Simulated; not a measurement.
# CaIn2Au: one candidate structure, part 2 of 3

Where does CaIn2Au go from the start given, structure reported for this formula (Cmcm, No. 63)?

DFT r2SCAN, scalar-relativistic, plane waves, PAW.

**3. Relaxing cell and atoms**

The input, input.yaml:

```yaml
crystal:
  lattice:
    - [2.28175, -5.374, 0.0]
    - [2.28175, 5.374, 0.0]
    - [0.0, 0.0, 7.5969]
  atoms:
    - { symbol: Ca, position: [0.92549, 0.07451, 0.75] }
    - { symbol: Ca, position: [0.07451, 0.92549, 0.25] }
    - { symbol: In, position: [0.63582, 0.36418, 0.55129] }
    - { symbol: In, position: [0.36418, 0.63582, 0.05129] }
    - { symbol: In, position: [0.36418, 0.63582, 0.44871] }
    - { symbol: In, position: [0.63582, 0.36418, 0.94871] }
    - { symbol: Au, position: [0.21157, 0.78843, 0.75] }
    - { symbol: Au, position: [0.78843, 0.21157, 0.25] }
basis:
  ecutwfc: 500
kpoints:
  mp_grid: { grid: [10, 10, 6] }
hamiltonian:
  xc: r2scan
scf:
  occupations: { method: gaussian, width: 0.1 }
output:
  forces: true
  stress: true
  eigenvalues: true
relax:
  adjacent_minimum: "off"
  f_tol: 0.01
  max_steps: 80
  cell: { stress_tol: 0.05 }
```

Launch:

```console
dft run input.yaml --threads 1 --pin off --max-ram 2560MiB --backend cpu --events-out ev --progress --plain --runs-dir out
```

The log of the run:

```text
Warning: RAYON_NUM_THREADS=1 ignored (pool sized by the plan → 1); use --threads N
Engine: dft, aarch64-unknown-linux-gnu
Pseudopotentials: kind: paw
Pseudopotential: Ca, paw, valence charge 10, recommended cutoff 500 eV (meta_gga), Ca.paw
Pseudopotential: In, paw, valence charge 13, recommended cutoff 500 eV (meta_gga), In.paw
Pseudopotential: Au, paw, valence charge 19, recommended cutoff 500 eV (meta_gga), Au.paw
Functional definition: r2SCAN
  parameter k0 = 0.174
  parameter k1 = 0.065
  parameter a1 = 4.9479
  exchange = r2scan_x(k0 = k0, k1 = k1, a1 = a1)
  correlation = r2scan_c
Crystal: 8 atoms, lattice volume = 186.308 Å³
Basis set: ecut = 500 eV, 4737 PW (Γ), exchange–correlation on 180×180×240 points (64 copies of the dense FFT grid, shifted against one another)
Bands: 66, of which v1, the nominal top of the filled ones, is band 55 counted from 1 (54 counted from 0)
Symmetry: 8 space group operations
Space group: Cmcm (ITA 63), of the structure as read, at distance tolerance 5.7e-5 Å
k-points: 124 of 600
Non-local potential: Ca, projectors of the file, l = 0: 3, l = 1: 2, l = 2: 2
Non-local potential: In, projectors of the file, l = 0: 2, l = 1: 2, l = 2: 2, l = 3: 2
Non-local potential: Au, projectors of the file, l = 0: 3, l = 1: 2, l = 2: 2, l = 3: 1
PAW form: soft (Blöchl's): semilocal exchange-correlation on the pseudo side does not see the compensation charge
PAW frozen core: Ca, regenerated for the run's functional (the file was generated under x = pbe(κ = 0.804, μ = 0.2195149727645171), c = pbe(β = 0.06672455060314922))
PAW frozen core: In, regenerated for the run's functional (the file was generated under x = pbe(κ = 0.804, μ = 0.2195149727645171), c = pbe(β = 0.06672455060314922))
PAW frozen core: Au, regenerated for the run's functional (the file was generated under x = pbe(κ = 0.804, μ = 0.2195149727645171), c = pbe(β = 0.06672455060314922))
PAW one-centre angular grid: Ca, 302 points (default); XC on 160 Gauss nodes
PAW one-centre angular grid: In, 590 points (default); XC on 289 of its mesh's 2783 points in the sphere
PAW one-centre angular grid: Au, 590 points (default); XC on 160 Gauss nodes
Initial density: superposition of atomic densities (neutral atoms: chi_scale 0, normalization atom), corrected by the library's trained network
Initial wavefunctions: pseudopotential atomic-orbital guess
Functional: x = r2scan, c = r2scan; τ floored in thin density (d = 2e-4 eV/Å³)
SCF iter   1: F=—  HF=-52422.650159 eV  |F-HF|=—  |Δ(HF+E_count)|=         —  Δρ=9.28e-3  dr2=2.24e-1  dr2_τ=5.30e-2  ethr=1.77e-3  ⟨swp⟩=9.6  Hψ=36904  notcnv=0  defer=56
preconditioner: auto → Kerker (q_TF=auto, 2.499 Å⁻¹)  [metal: Δε(μ)=0.020 eV  Ē_g=14.758 eV  σ=0.100 eV  W_gap=0.11  n_scr=54 (ndim 8)  ℏωp=25.8 eV  f_vac=0.000  D(μ)=2.08/eV (n_scr^D=4)]
SCF iter   2: F=—  HF=-52422.751158 eV  |F-HF|=—  |Δ(HF+E_count)|=   1.01e-1  Δρ=3.88e-3  dr2=5.16e-2  dr2_τ=3.56e-3  ethr=2.04e-4  ⟨swp⟩=2.0  Hψ=12251  notcnv=0  defer=642
SCF iter   3: F=—  HF=-52422.744217 eV  |F-HF|=—  |Δ(HF+E_count)|=   6.94e-3  Δρ=1.45e-3  dr2=1.09e-2  dr2_τ=2.45e-4  ethr=4.69e-5  ⟨swp⟩=2.8  Hψ=13131  notcnv=0  defer=642
SCF iter   4: F=—  HF=-52422.742807 eV  |F-HF|=—  |Δ(HF+E_count)|=   1.41e-3  Δρ=5.23e-4  dr2=1.20e-3  dr2_τ=3.46e-5  ethr=9.93e-6  ⟨swp⟩=2.1  Hψ=9783  notcnv=0  defer=642
SCF iter   5: F=—  HF=-52422.742703 eV  |F-HF|=—  |Δ(HF+E_count)|=   1.04e-4  Δρ=1.64e-4  dr2=7.74e-5  dr2_τ=5.42e-6  ethr=1.09e-6  ⟨swp⟩=2.0  Hψ=10038  notcnv=0  defer=642
SCF iter   6: F=—  HF=-52422.742704 eV  |F-HF|=—  |Δ(HF+E_count)|=   7.00e-7  Δρ=4.75e-5  dr2=3.55e-6  dr2_τ=1.62e-7  ethr=7.04e-8  ⟨swp⟩=2.0  Hψ=13778  notcnv=0  defer=642
SCF iter   7: F=—  HF=-52422.742705 eV  |F-HF|=—  |Δ(HF+E_count)|=   1.09e-6  Δρ=1.36e-5  dr2=5.76e-7  dr2_τ=2.16e-8  ethr=3.23e-9  ⟨swp⟩=2.0  Hψ=14149  notcnv=0  defer=642
SCF iter   8: F=-52422.742705 eV  HF=-52422.742705 eV  |F-HF|=1.25e-9  |Δ(HF+E_count)|=   2.56e-7  Δρ=4.15e-6  dr2=8.19e-8  dr2_τ=1.98e-9  ethr=9.09e-11  ⟨swp⟩=12.3  Hψ=41355  notcnv=0
SCF 1 converged in 8 iterations: F = -52422.742705 eV  dr2 = 8.19e-8
relax step   1: F+E_penalty+E_count = -52422.74270488 eV  Δ(F+E_penalty+E_count) = +0.000e0 eV  max|allowed force component| = 4.068e-2 eV/Å  Δτ_max = 0.0000 Å  P = +1.066 GPa  Ω = 186.308 Å³  (8 SCF iters, dr2 threshold 1.00e-7 eV, accepted)
Crystal: 8 atoms, lattice volume = 190.877 Å³
Basis set: ecut = 500 eV, 4817 PW (Γ), exchange–correlation on 180×180×240 points (64 copies of the dense FFT grid, shifted against one another)
Initial density: handed on by an earlier stage of this run
Initial wavefunctions: those handed on with the density
iter 1 solved again at ethr=4.85e-5 eV; its pass at ethr=3.10e-3 eV (dr2=5.33e-2 eV) is discarded
SCF iter   1: F=—  HF=-52422.642960 eV  |F-HF|=—  |Δ(HF+E_count)|=         —  Δρ=3.70e-3  dr2=5.35e-2  dr2_τ=8.07e-2  ethr=4.85e-5  ⟨swp⟩=1.5  Hψ=42352  notcnv=0
preconditioner: auto → Kerker (q_TF=auto, 2.489 Å⁻¹)  [metal: Δε(μ)=0.028 eV  Ē_g=14.534 eV  σ=0.100 eV  W_gap=0.15  n_scr=54 (ndim 8)  ℏωp=25.5 eV  f_vac=0.000  D(μ)=2.04/eV (n_scr^D=4)]
SCF iter   2: F=—  HF=-52422.751274 eV  |F-HF|=—  |Δ(HF+E_count)|=   1.08e-1  Δρ=1.49e-3  dr2=1.08e-2  dr2_τ=1.16e-3  ethr=4.85e-5  ⟨swp⟩=2.0  Hψ=15376  notcnv=0
SCF iter   3: F=—  HF=-52422.749685 eV  |F-HF|=—  |Δ(HF+E_count)|=   1.59e-3  Δρ=7.95e-4  dr2=3.57e-3  dr2_τ=8.70e-5  ethr=9.81e-6  ⟨swp⟩=2.0  Hψ=8473  notcnv=0
SCF iter   4: F=—  HF=-52422.749025 eV  |F-HF|=—  |Δ(HF+E_count)|=   6.59e-4  Δρ=2.06e-4  dr2=1.88e-4  dr2_τ=6.56e-6  ethr=3.24e-6  ⟨swp⟩=2.0  Hψ=10331  notcnv=0
SCF iter   5: F=—  HF=-52422.748991 eV  |F-HF|=—  |Δ(HF+E_count)|=   3.40e-5  Δρ=5.93e-5  dr2=1.70e-5  dr2_τ=7.14e-7  ethr=1.71e-7  ⟨swp⟩=2.0  Hψ=10476  notcnv=0
SCF iter   6: F=-52422.748992 eV  HF=-52422.748992 eV  |F-HF|=2.84e-7  |Δ(HF+E_count)|=   5.48e-7  Δρ=1.83e-5  dr2=7.45e-7  dr2_τ=1.04e-7  ethr=7.27e-10  ⟨swp⟩=6.6  Hψ=42644  notcnv=0
SCF 2 converged in 6 iterations: F = -52422.748992 eV  dr2 = 7.45e-7
relax step   2: F+E_penalty+E_count = -52422.74899223 eV  Δ(F+E_penalty+E_count) = -6.287e-3 eV  max|allowed force component| = 5.598e-2 eV/Å  Δτ_max = 0.0109 Å  P = -0.630 GPa  Ω = 190.877 Å³  energy of the carried Pulay correction = -8.460e-4 eV  (6 SCF iters, dr2 threshold 8.00e-7 eV, accepted)
Crystal: 8 atoms, lattice volume = 189.281 Å³
Basis set: ecut = 500 eV, 4777 PW (Γ), exchange–correlation on 180×180×240 points (64 copies of the dense FFT grid, shifted against one another)
iter 1 solved again at ethr=4.55e-6 eV; its pass at ethr=3.10e-3 eV (dr2=5.00e-3 eV) is discarded
SCF iter   1: F=—  HF=-52422.738567 eV  |F-HF|=—  |Δ(HF+E_count)|=         —  Δρ=1.35e-3  dr2=6.48e-3  dr2_τ=1.26e-2  ethr=4.55e-6  ⟨swp⟩=2.0  Hψ=36693  notcnv=0
preconditioner: auto → Kerker (q_TF=auto, 2.492 Å⁻¹)  [metal: Δε(μ)=0.006 eV  Ē_g=14.519 eV  σ=0.100 eV  W_gap=0.04  n_scr=54 (ndim 8)  ℏωp=25.6 eV  f_vac=0.000  D(μ)=2.13/eV (n_scr^D=8)]
SCF iter   2: F=—  HF=-52422.753832 eV  |F-HF|=—  |Δ(HF+E_count)|=   1.53e-2  Δρ=5.36e-4  dr2=1.22e-3  dr2_τ=1.39e-4  ethr=4.55e-6  ⟨swp⟩=2.0  Hψ=14264  notcnv=0
SCF iter   3: F=—  HF=-52422.753679 eV  |F-HF|=—  |Δ(HF+E_count)|=   1.53e-4  Δρ=2.76e-4  dr2=3.76e-4  dr2_τ=9.35e-6  ethr=1.11e-6  ⟨swp⟩=2.0  Hψ=8580  notcnv=0
SCF iter   4: F=—  HF=-52422.753610 eV  |F-HF|=—  |Δ(HF+E_count)|=   6.84e-5  Δρ=6.96e-5  dr2=2.05e-5  dr2_τ=7.51e-7  ethr=3.42e-7  ⟨swp⟩=2.0  Hψ=10419  notcnv=0
SCF iter   5: F=—  HF=-52422.753608 eV  |F-HF|=—  |Δ(HF+E_count)|=   2.56e-6  Δρ=1.95e-5  dr2=1.95e-6  dr2_τ=7.82e-8  ethr=1.87e-8  ⟨swp⟩=2.0  Hψ=10441  notcnv=0
SCF iter   6: F=-52422.753608 eV  HF=-52422.753608 eV  |F-HF|=3.07e-8  |Δ(HF+E_count)|=   2.60e-9  Δρ=6.21e-6  dr2=7.88e-8  dr2_τ=1.45e-8  ethr=7.27e-10  ⟨swp⟩=7.9  Hψ=34809  notcnv=0
SCF 3 converged in 6 iterations: F = -52422.753608 eV  dr2 = 7.88e-8
relax step   3: F+E_penalty+E_count = -52422.75360762 eV  Δ(F+E_penalty+E_count) = -4.615e-3 eV  max|allowed force component| = 5.546e-3 eV/Å  Δτ_max = 0.0069 Å  P = -0.035 GPa  Ω = 189.281 Å³  energy of the carried Pulay correction = -5.527e-4 eV  (6 SCF iters, dr2 threshold 8.00e-7 eV, accepted)
Crystal: 8 atoms, lattice volume = 189.165 Å³
iter 1 solved again at ethr=5.19e-8 eV; its pass at ethr=3.10e-3 eV (dr2=5.71e-5 eV) is discarded
SCF iter   1: F=—  HF=-52422.753439 eV  |F-HF|=—  |Δ(HF+E_count)|=         —  Δρ=1.29e-4  dr2=6.41e-5  dr2_τ=3.57e-4  ethr=5.19e-8  ⟨swp⟩=2.5  Hψ=35452  notcnv=0
preconditioner: auto → Kerker (q_TF=auto, 2.493 Å⁻¹)  [metal: Δε(μ)=0.006 eV  Ē_g=14.533 eV  σ=0.100 eV  W_gap=0.03  n_scr=54 (ndim 8)  ℏωp=25.6 eV  f_vac=0.000  D(μ)=2.11/eV (n_scr^D=4)]
SCF iter   2: F=—  HF=-52422.753689 eV  |F-HF|=—  |Δ(HF+E_count)|=   2.50e-4  Δρ=7.03e-5  dr2=1.96e-5  dr2_τ=9.27e-7  ethr=5.19e-8  ⟨swp⟩=2.0  Hψ=14757  notcnv=0
SCF iter   3: F=—  HF=-52422.753678 eV  |F-HF|=—  |Δ(HF+E_count)|=   1.08e-5  Δρ=2.57e-5  dr2=4.30e-6  dr2_τ=2.46e-7  ethr=1.78e-8  ⟨swp⟩=2.3  Hψ=10797  notcnv=0
SCF iter   4: F=—  HF=-52422.753669 eV  |F-HF|=—  |Δ(HF+E_count)|=   9.26e-6  Δρ=9.07e-6  dr2=5.20e-7  dr2_τ=1.39e-8  ethr=3.91e-9  ⟨swp⟩=2.0  Hψ=9703  notcnv=0
SCF iter   5: F=—  HF=-52422.753669 eV  |F-HF|=—  |Δ(HF+E_count)|=   5.06e-8  Δρ=3.20e-6  dr2=3.76e-8  dr2_τ=3.29e-9  ethr=4.72e-10  ⟨swp⟩=2.0  Hψ=10447  notcnv=0
SCF iter   6: F=-52422.753669 eV  HF=-52422.753669 eV  |F-HF|=5.31e-10  |Δ(HF+E_count)|=   4.05e-9  Δρ=1.15e-6  dr2=3.54e-9  dr2_τ=2.28e-10  ethr=7.91e-12  ⟨swp⟩=5.1  Hψ=28837  notcnv=0
SCF 4 converged in 6 iterations: F = -52422.753669 eV  dr2 = 3.54e-9
relax step   4: F+E_penalty+E_count = -52422.75366876 eV  Δ(F+E_penalty+E_count) = -6.114e-5 eV  max|allowed force component| = 1.991e-3 eV/Å  Δτ_max = 0.0009 Å  P = +0.005 GPa  Ω = 189.165 Å³  energy of the carried Pulay correction = -5.314e-4 eV  (6 SCF iters, dr2 threshold 8.71e-9 eV, accepted)
Initial wavefunctions: pseudopotential atomic-orbital guess (no wavefunctions were taken with the density)
iter 1 solved again at ethr=7.08e-8 eV; its pass at ethr=3.10e-3 eV (dr2=7.78e-5 eV) is discarded
SCF iter   1: F=—  HF=-52422.747951 eV  |F-HF|=—  |Δ(HF+E_count)|=         —  Δρ=4.80e-4  dr2=9.44e-6  dr2_τ=1.14e-6  ethr=7.08e-8  ⟨swp⟩=3.1  Hψ=59156  notcnv=0
preconditioner: auto → Kerker (q_TF=auto, 2.493 Å⁻¹)  [metal: Δε(μ)=0.006 eV  Ē_g=14.533 eV  σ=0.100 eV  W_gap=0.04  n_scr=54 (ndim 8)  ℏωp=25.6 eV  f_vac=0.000  D(μ)=2.11/eV (n_scr^D=4)]
SCF iter   2: F=—  HF=-52422.752446 eV  |F-HF|=—  |Δ(HF+E_count)|=   4.49e-3  Δρ=2.43e-4  dr2=1.98e-6  dr2_τ=3.78e-5  ethr=8.58e-9  ⟨swp⟩=2.0  Hψ=14046  notcnv=0
SCF iter   3: F=—  HF=-52422.754227 eV  |F-HF|=—  |Δ(HF+E_count)|=   1.78e-3  Δρ=2.15e-5  dr2=6.04e-8  dr2_τ=2.88e-7  ethr=1.80e-9  ⟨swp⟩=2.0  Hψ=14049  notcnv=0
SCF iter   4: F=—  HF=-52422.754241 eV  |F-HF|=—  |Δ(HF+E_count)|=   1.40e-5  Δρ=2.44e-6  dr2=2.08e-8  dr2_τ=9.65e-10  ethr=5.49e-11  ⟨swp⟩=2.0  Hψ=14046  notcnv=0
SCF iter   5: F=—  HF=-52422.754241 eV  |F-HF|=—  |Δ(HF+E_count)|=   3.58e-8  Δρ=1.04e-6  dr2=4.63e-9  dr2_τ=1.02e-10  ethr=1.89e-11  ⟨swp⟩=2.0  Hψ=10554  notcnv=0
SCF iter   6: F=—  HF=-52422.754241 eV  |F-HF|=—  |Δ(HF+E_count)|=  6.26e-10  Δρ=5.08e-7  dr2=1.18e-9  dr2_τ=1.92e-11  ethr=4.21e-12  ⟨swp⟩=2.0  Hψ=10018  notcnv=0
SCF iter   7: F=—  HF=-52422.754241 eV  |F-HF|=—  |Δ(HF+E_count)|=  4.51e-10  Δρ=1.43e-7  dr2=8.29e-11  dr2_τ=1.39e-12  ethr=1.07e-12  ⟨swp⟩=2.0  Hψ=10568  notcnv=0
SCF iter   8: F=-52422.754241 eV  HF=-52422.754241 eV  |F-HF|=0.00e0  |Δ(HF+E_count)|=  2.91e-11  Δρ=7.53e-8  dr2=2.66e-11  dr2_τ=4.14e-13  ethr=1.00e-12  ⟨swp⟩=4.7  Hψ=26138  notcnv=0
SCF 5 converged in 8 iterations: F = -52422.754241 eV  dr2 = 2.66e-11
relax step   5: F+E_penalty+E_count = -52422.75424081 eV  Δ(F+E_penalty+E_count) = -5.720e-4 eV  max|allowed force component| = 2.053e-3 eV/Å  Δτ_max = 0.0000 Å  P = +0.008 GPa  Ω = 189.165 Å³  stress off target by 1.86e-2 GPa  SCF on the basis re-selected at this cell (its energy is not comparable with the rows above)  (8 SCF iters)
basis re-selected at this cell: Δ(F+E_penalty+E_count) = -5.720e-4 eV, ΔP = +0.003 GPa vs the last step (what re-selecting the basis moved, of the pressure what is left beyond the Pulay correction that the steps carried, after the strain that the cell walked since its last selection, with what the two solves' SCF thresholds leave and, on support functions, any second-order correction that the steps lacked; it is no measure of the basis error at this ecutwfc). This SCF's stress stands 1.86e-2 GPa from its target on what of the cell is left free (relax.cell.stress_tol is 5.00e-2 GPa) and its largest allowed force component is 2.05e-3 eV/Å (relax.f_tol is 1.00e-2 eV/Å): within both
SCF converged after 8 iterations
Free energy (F): -52422.754241 eV
Harris-Foulkes:  -52422.754241 eV  (|F-HF|=0.00e0)
Internal energy: -52422.743694 eV  (E = F + TS)
E sigma→0 (E₀):  -52422.748967 eV
Entropy (-TS):   -0.010547 eV (-1.318 meV/atom)
Fermi energy:    11.981980 eV
--- Per-component energies (eV) ---
  E_band       = -1066.340709
  E_kinetic    = 2737.458589
  E_local      = -11026.679133  (includes V_loc(G=0)·N_el)
  E_nonlocal   = 1738.486590
  E_hartree    = 4469.828437
  E_xc         = -1517.506756
  E_vxc        = -1436.856825  (∫ρ·V_xc dr)
  E_paw        = -37921.227247  (= ΣΔE_a)
  E_vpaw       = -2115.566535  (= ΣTr[D̂ρ^β])
  E_aug_tail   = 0.001437  (compensation charges beyond the density's cutoff)
  E_vtau       = 97.158543  (kinetic-family band-sum trace: ∫τ·v_τ [+ j·A + Jᵃ·Aᵃ] dr)
  E_ewald      = -10906.173817
  E_core_change = 3.068205  (= ΣΔE_core)
  E_smearing   = -0.010547  (= −TS)
  E_closure    = 0.000000  (closes the sum)
  Σ components = -52422.754241   (vs F -52422.754241, Δ=0.00e0)
--- Forces (eV/Å), atoms counted from 1 ---
  atom   1  Ca     0.00000000    -0.00179067    -0.00000000
  atom   2  Ca    -0.00000000     0.00179067     0.00000000
  atom   3  In     0.00000000    -0.00066926     0.00115422
  atom   4  In    -0.00000000     0.00066926     0.00115422
  atom   5  In     0.00000000     0.00066926    -0.00115422
  atom   6  In     0.00000000    -0.00066926    -0.00115422
  atom   7  Au     0.00000000     0.00205344     0.00000000
  atom   8  Au     0.00000000    -0.00205344    -0.00000000
  max |Σ_I F_I| component: 1.04e-17 eV/Å
--- Stress (GPa, compression-positive) ---
        0.003943       0.000000       0.000000
        0.000000       0.018604      -0.000000
        0.000000      -0.000000       0.000650
  P = ⅓ Tr σ = 0.0077 GPa (0.077 kbar)
--- Band table (eV; the first three rows and the last of 124) ---
  k-point 0: bands = ["-96.5592", "-96.5592", "-47.3861", "-47.3860", "-47.3814", "-47.3811", "-47.3444", "-47.3443", "-31.3514", "-31.3491", "-11.5617", "-11.5229", "-11.4797", "-11.4751", "-11.4616", "-11.4590", "-3.4516", "-3.3870", "-3.3617", "-3.3147", "-3.3095", "-3.3083", "-3.2944", "-3.2332", "-3.2274", "-3.2203", "-3.2006", "-3.1943", "-3.1430", "-3.1347", "-3.1140", "-3.1024", "-3.0953", "-3.0734", "-3.0485", "-2.9751", "2.2510", "4.7555", "5.1303", "6.3311", "6.4459", "6.4682", "6.6270", "6.6835", "6.7625", "6.8934", "6.9330", "6.9770", "7.2622", "9.1750", "9.1945", "10.8753", "11.0895", "11.5239", "11.7247", "12.6937", "13.1735", "13.2840", "13.7784", "14.3372", "14.6359", "14.6887", "14.7484", "15.6089", "15.8293", "15.9442"]
  k-point 1: bands = ["-96.5592", "-96.5592", "-47.3861", "-47.3860", "-47.3814", "-47.3811", "-47.3444", "-47.3443", "-31.3512", "-31.3493", "-11.5594", "-11.5258", "-11.4793", "-11.4754", "-11.4612", "-11.4590", "-3.4452", "-3.3797", "-3.3661", "-3.3146", "-3.3076", "-3.3075", "-3.2980", "-3.2461", "-3.2312", "-3.2211", "-3.1963", "-3.1830", "-3.1474", "-3.1421", "-3.1096", "-3.0941", "-3.0928", "-3.0754", "-3.0494", "-2.9824", "2.3359", "4.2100", "5.5625", "6.2561", "6.4941", "6.5201", "6.6173", "6.6403", "6.7769", "6.8900", "6.9537", "6.9683", "7.4697", "9.2068", "9.2737", "10.7077", "10.7733", "11.1639", "12.5066", "12.5893", "13.1137", "13.3013", "13.5099", "14.4387", "14.5883", "14.6409", "14.9835", "15.5318", "15.8995", "16.0093"]
  k-point 2: bands = ["-96.5592", "-96.5592", "-47.3861", "-47.3861", "-47.3813", "-47.3812", "-47.3444", "-47.3444", "-31.3508", "-31.3497", "-11.5527", "-11.5335", "-11.4785", "-11.4762", "-11.4602", "-11.4591", "-3.4280", "-3.3828", "-3.3567", "-3.3138", "-3.3091", "-3.3051", "-3.3019", "-3.2768", "-3.2280", "-3.2229", "-3.1849", "-3.1700", "-3.1575", "-3.1527", "-3.1002", "-3.0903", "-3.0825", "-3.0812", "-3.0449", "-3.0016", "2.5879", "3.5529", "5.9038", "6.1693", "6.5212", "6.5335", "6.5674", "6.7545", "6.7921", "6.8171", "6.9303", "6.9614", "8.1058", "9.2867", "9.4297", "9.8565", "10.7077", "11.3788", "12.0069", "12.1145", "13.4813", "13.6659", "13.9215", "14.5586", "14.5682", "14.8763", "14.8808", "15.5250", "15.6814", "16.0544"]
  k-point 123: bands = ["-96.5592", "-96.5592", "-47.3861", "-47.3861", "-47.3812", "-47.3812", "-47.3444", "-47.3444", "-31.3501", "-31.3501", "-11.5435", "-11.5435", "-11.4768", "-11.4768", "-11.4636", "-11.4636", "-3.4382", "-3.4382", "-3.3626", "-3.3626", "-3.3408", "-3.3408", "-3.3003", "-3.3003", "-3.2887", "-3.2887", "-3.1482", "-3.1482", "-3.1355", "-3.1355", "-3.0500", "-3.0500", "-3.0253", "-3.0253", "-2.9941", "-2.9941", "3.6549", "3.6549", "5.2840", "5.2840", "6.4412", "6.4412", "6.6423", "6.6423", "6.8182", "6.8182", "6.9334", "6.9334", "7.2736", "7.2736", "10.6237", "10.6237", "11.6349", "11.6349", "12.1457", "12.1457", "13.7971", "13.7971", "15.1187", "15.1187", "15.1599", "15.1599", "15.7848", "15.7848", "15.8551", "15.8551"]
--- Relaxed structure (4 steps of the walk, 4 accepted, 1 SCFs on fresh bases) ---
  F+E_penalty+E_count = -52422.75424081 eV   max|allowed force component| = 2.053e-3 eV/Å   (the final SCF, on the basis selected at the relaxed cell)
  cell:  # Å, volume = 189.1650 Å³
    - [2.2898866098083874, -5.428934830480358, -2.0166868978789036e-33]
    - [2.2898866098083874, 5.428934830480358, -1.2918269610952832e-33]
    - [-5.50771314456908e-33, 5.123454087971237e-34, 7.6082055525255905]
  atoms:
    - { symbol: Ca, position: [0.9253242609988868, 0.07467573900111318, 0.7500000000000001] }
    - { symbol: Ca, position: [0.07467573900111318, 0.9253242609988868, 0.25] }
    - { symbol: In, position: [0.6356459660076159, 0.36435403399238436, 0.5506995994717164] }
    - { symbol: In, position: [0.36435403399238436, 0.6356459660076159, 0.050699599471716345] }
    - { symbol: In, position: [0.36435403399238436, 0.6356459660076159, 0.4493004005282837] }
    - { symbol: In, position: [0.6356459660076159, 0.36435403399238436, 0.9493004005282838] }
    - { symbol: Au, position: [0.21107411032930284, 0.7889258896706972, 0.7500000000000001] }
    - { symbol: Au, position: [0.7889258896706972, 0.21107411032930284, 0.25] }
```

Wall time 13 min (1 thread of Arm Neoverse V2, shared host); peak memory 1.8 GiB.

The steps of the relaxation:

```
step  E - E(step 1) (eV/cell)  largest force component (eV/Å)  pressure (GPa)  volume (Å³)
   1                   0.0000                          0.0407            1.07       186.31
   2                  -0.0063                          0.0560           -0.63       190.88
   3                  -0.0109                          0.0055           -0.04       189.28
   4                  -0.0110                          0.0020            0.00       189.17
   5                  -0.0115                          0.0021            0.01       189.17
```

Step 1 is the start. Step 5 repeats the geometry before it on a plane-wave basis chosen anew for that cell, so its energy need not be comparable with the rows above.

Lengths and angles in the start's conventional setting:

|  | before | after | change |
| --- | --- | --- | --- |
| a (Å) | 4.564 | 4.580 | +0.4 % |
| b (Å) | 10.748 | 10.858 | +1.0 % |
| c (Å) | 7.597 | 7.608 | +0.1 % |
| volume (Å³/atom) | 23.29 | 23.65 | +1.5 % |
| shortest distance (Å) | 2.816 | 2.829 | +0.5 % |
| space group (0.01 Å) | Cmcm | Cmcm | same |

Forces and stress were held to the start's 8 operations: a distortion of lower symmetry was not tested.

(Continued in part 3 of 3.)
